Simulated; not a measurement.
**MoF6 (Im-3m): relaxation of the ions**

Where do the atoms of MoF6 (Im-3m) settle in the given cell? Wanted for MoF6 (Im-3m): a relaxation of the ions.

Program: an electronic-structure code, driven from Python. Level of theory: DFT r2SCAN, plane waves, PAW. These are calculated values, not measurements.

## 1. Starting point

Symmetry: Im-3m, No. 229, cubic system. Conventional cell: a = 6.335 Å, b = 6.335 Å, c = 6.335 Å, α = 90.00°, β = 90.00°, γ = 90.00°. Around Mo (site symmetry m-3m) lie 6 F at 1.83 Å. Around F (site symmetry 4mm) lie 1 Mo at 1.83 Å.

The script holds or builds the structure itself.

## 2. The script

run_relax.py reads:

```python
# -*- coding: utf-8 -*-
import dft as az
from ase import Atoms
from ase.data import atomic_numbers
from ase.neighborlist import neighbor_list
import numpy as np
import spglib

atoms = Atoms(
    ["Mo", "F", "F", "F", "F", "F", "F"],
    scaled_positions=[
        [0.0, 0.0, 0.0],
        [0.710671, 0.710671, 0.0],
        [0.289329, 0.289329, 0.0],
        [0.0, 0.289329, 0.289329],
        [0.0, 0.710671, 0.710671],
        [0.710671, 0.0, 0.710671],
        [0.289329, 0.0, 0.289329],
    ],
    cell=[
        [-3.167343, 3.167343, 3.167343],
        [3.167343, -3.167343, 3.167343],
        [3.167343, 3.167343, -3.167343],
    ],
    pbc=True,
)
cell = az.Crystal.from_ase(atoms)

model = (
    cell.move(1, to=[0.718564, 0.718564, 0.0]).fix(2).calculation()
    .functional("r2SCAN")
    .kpoints(3, 3, 3)
    .occupations("Fixed")
    .relax(force_tolerance=0.05)
)
steps = []


def collect(event):
    if event["event"] == "relax_step":
        steps.append(event["data"])


done = model.session().plan().execute(on_event=collect)
rep = done.report
print("step   energy (eV)     max comp. (eV/A)  SCF")
for s in steps:
    print(f"{s['step']:4d} {s['lagrangian_ev']:15.5f} {s['allowed_force_max_ev_ang']:12.4f} {s['n_scf']:5d}")

first, last = steps[0], steps[-1]
symbols = [site.symbol for site in done.lattice.sites]
print(f"energy gained {first['lagrangian_ev'] - last['lagrangian_ev']:.4f} eV in {len(steps) - 1} steps")

final = Atoms(symbols, positions=last["positions_ang"], cell=done.lattice.cell_ang, pbc=True)
i, j, d = neighbor_list("ijd", final, 4.5)
print("neighbours within 1.15 times the shortest distance of each atom (A)")
for atom in range(len(final)):
    near = [m for m in np.argsort(d) if i[m] == atom]
    shell = [m for m in near if d[m] < 1.15 * d[near[0]]]
    print(f"{symbols[atom]}{atom} ({len(shell)}):", ", ".join(f"{symbols[j[m]]} {d[m]:.3f}" for m in shell))

fractions = [site.position_frac for site in done.lattice.sites]
numbers = [atomic_numbers[s] for s in symbols]
for tolerance in (1e-3, 1e-2, 1e-1):
    print(f"space group at {tolerance} A:", spglib.get_spacegroup((done.lattice.cell_ang, fractions, numbers), symprec=tolerance))

for key in ("converged", "n_iterations", "n_electrons", "n_kpoints", "n_pw", "n_symmetry_ops", "free_energy_ev", "fermi_energy_ev"):
    print(f"{key:18s} {rep[key]}")
```

## 3. The input behind the calls

The package turns the script's settings into the engine's input:

```yaml
crystal:
  lattice:
    - [-3.167343, 3.167343, 3.167343]
    - [3.167343, -3.167343, 3.167343]
    - [3.167343, 3.167343, -3.167343]
  atoms:
    - { symbol: Mo, position: [0.0, 0.0, 0.0] }
    - { symbol: F, position: [0.718564, 0.718564, 0.0] }
    - { symbol: F, position: [0.289329, 0.289329, 0.0] }
    - { symbol: F, position: [0.0, 0.289329, 0.289329] }
    - { symbol: F, position: [0.0, 0.710671, 0.710671] }
    - { symbol: F, position: [0.710671, 0.0, 0.710671] }
    - { symbol: F, position: [0.289329, 0.0, 0.289329] }
kpoints:
  mp_grid:
    grid: [3, 3, 3]
hamiltonian:
  xc: r2scan
scf:
  occupations:
    method: fixed
relax:
  f_tol: 0.05
  constraints:
    - { site: 2, fix: xyz }
```

## 4. The run

Command:

```bash
$ python run_relax.py
```

Output:

```text
DeckWarning: basis.ecutwfc = 500 eV, auto-derived from the records' recommended cutoffs: set by Mo (their level for a meta-GGA)
step   energy (eV)     max comp. (eV/A)  SCF
   1     -9827.32688       1.4730     7
   2     -9827.35650       0.5005     5
   3     -9827.35993       0.0265     5
   4     -9827.35993       0.0271     5
energy gained 0.0330 eV in 3 steps
neighbours within 1.15 times the shortest distance of each atom (A)
Mo0 (6): F 1.828, F 1.828, F 1.828, F 1.828, F 1.829, F 1.829
F1 (1): Mo 1.829
F2 (1): Mo 1.829
F3 (1): Mo 1.828
F4 (1): Mo 1.828
F5 (1): Mo 1.828
F6 (1): Mo 1.828
space group at 0.001 A: I4/mmm (139)
space group at 0.01 A: Im-3m (229)
space group at 0.1 A: Im-3m (229)
converged          True
n_iterations       2
n_electrons        56.0
n_kpoints          6
n_pw               3151
n_symmetry_ops     8
free_energy_ev     -9827.359932134754
fermi_energy_ev    -3.263162876237099
```

(Warnings from the package without file and line.)

Run time: 29 s. Hardware: 1 thread of Arm Neoverse V1, shared host; peak memory 0.8 GiB.

## 5. The run's own record

The report of the run holds:

```csv
item,value
SCF cycles in all,24
k-points solved,6
plane waves,3151
bands,35
valence electrons,56
free energy (eV),-9827.35993
Fermi level (eV),-3.263
"lowest empty less highest filled level on the mesh, by band count (eV)",4.726
```

## 6. How the relaxation went

Step by step:

```csv
step,energy from step 1 (eV/cell),largest force component (eV/Å)
1,0.0000,1.4730
2,-0.0296,0.5005
3,-0.0330,0.0265
4,-0.0330,0.0271
```

Step 1 is the start.

## 7. What came out

```
                    quantity                               value
                 free energy  -9827.3599 eV (-1403.9086 eV/atom)
     moves of the relaxation                                   2
               energy gained                        4.7 meV/atom
last largest force component                         0.0271 eV/Å
```

**Reading.** The script had first distorted the structure, so the gain undoes that, in part or whole. Within 0.02 Å the atoms end in space group Im-3m, from I4mm at the start. Caveats:
- A total without «per atom» is that of the cell as typed.
- Spin is left out of this run.
- The k-point mesh is coarse, and energy and stress weren't tested for convergence.
- An absolute Fermi energy rests on an arbitrary zero of the periodic potential and has no direct meaning.
- Energies along a relaxation are free energies. 
- This cell is a computed structure, which may not be the phase found in nature.
